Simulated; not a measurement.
Here is a calculation.

Contents of input.yaml:

```yaml
crystal:
  lattice:
    - [0.0, 2.31, 2.31]
    - [2.31, 0.0, 2.31]
    - [2.31, 2.31, 0.0]
  atoms:
    - { symbol: Hf, position: [0.5, 0.5, 0.5] }
    - { symbol: B, position: [0.0, 0.0, 0.0] }
hamiltonian:
  xc: pbe
  pseudopotentials: { kind: paw }
kpoints:
  mp_grid: { grid: [10, 10, 10] }
scf:
  occupations: { method: gaussian, width: 0.013 }
output:
  forces: true
  stress: true
  eigenvalues: true
  write_density: true
  write_potential: true
  elf: true
  volumetric_format: npy
```

Potentials or basis: built-in PAW.

Command:

```bash
$ dft run input.yaml --threads 2 --pin off --max-ram 5632MiB --backend cpu --events-out ev --progress --plain --runs-dir out
```

Problem. What does it give for the pressure?

Solution. 29.3 GPa.

Problem. What does it give for the band gap on the k mesh?

Solution. None (metal or under the smearing width).

Caveat: the pressure on the cell as given is tens of GPa. The run has no spin-orbit coupling, so splittings on Hf are missing.

The PBE single point behind this (2 atoms in its input) needed 0.82 s (wall time) on 2 threads of Intel Xeon 6975P-C (Granite Rapids), with a peak memory of 0.36 GiB. The host was shared with other jobs. The program was a development build.
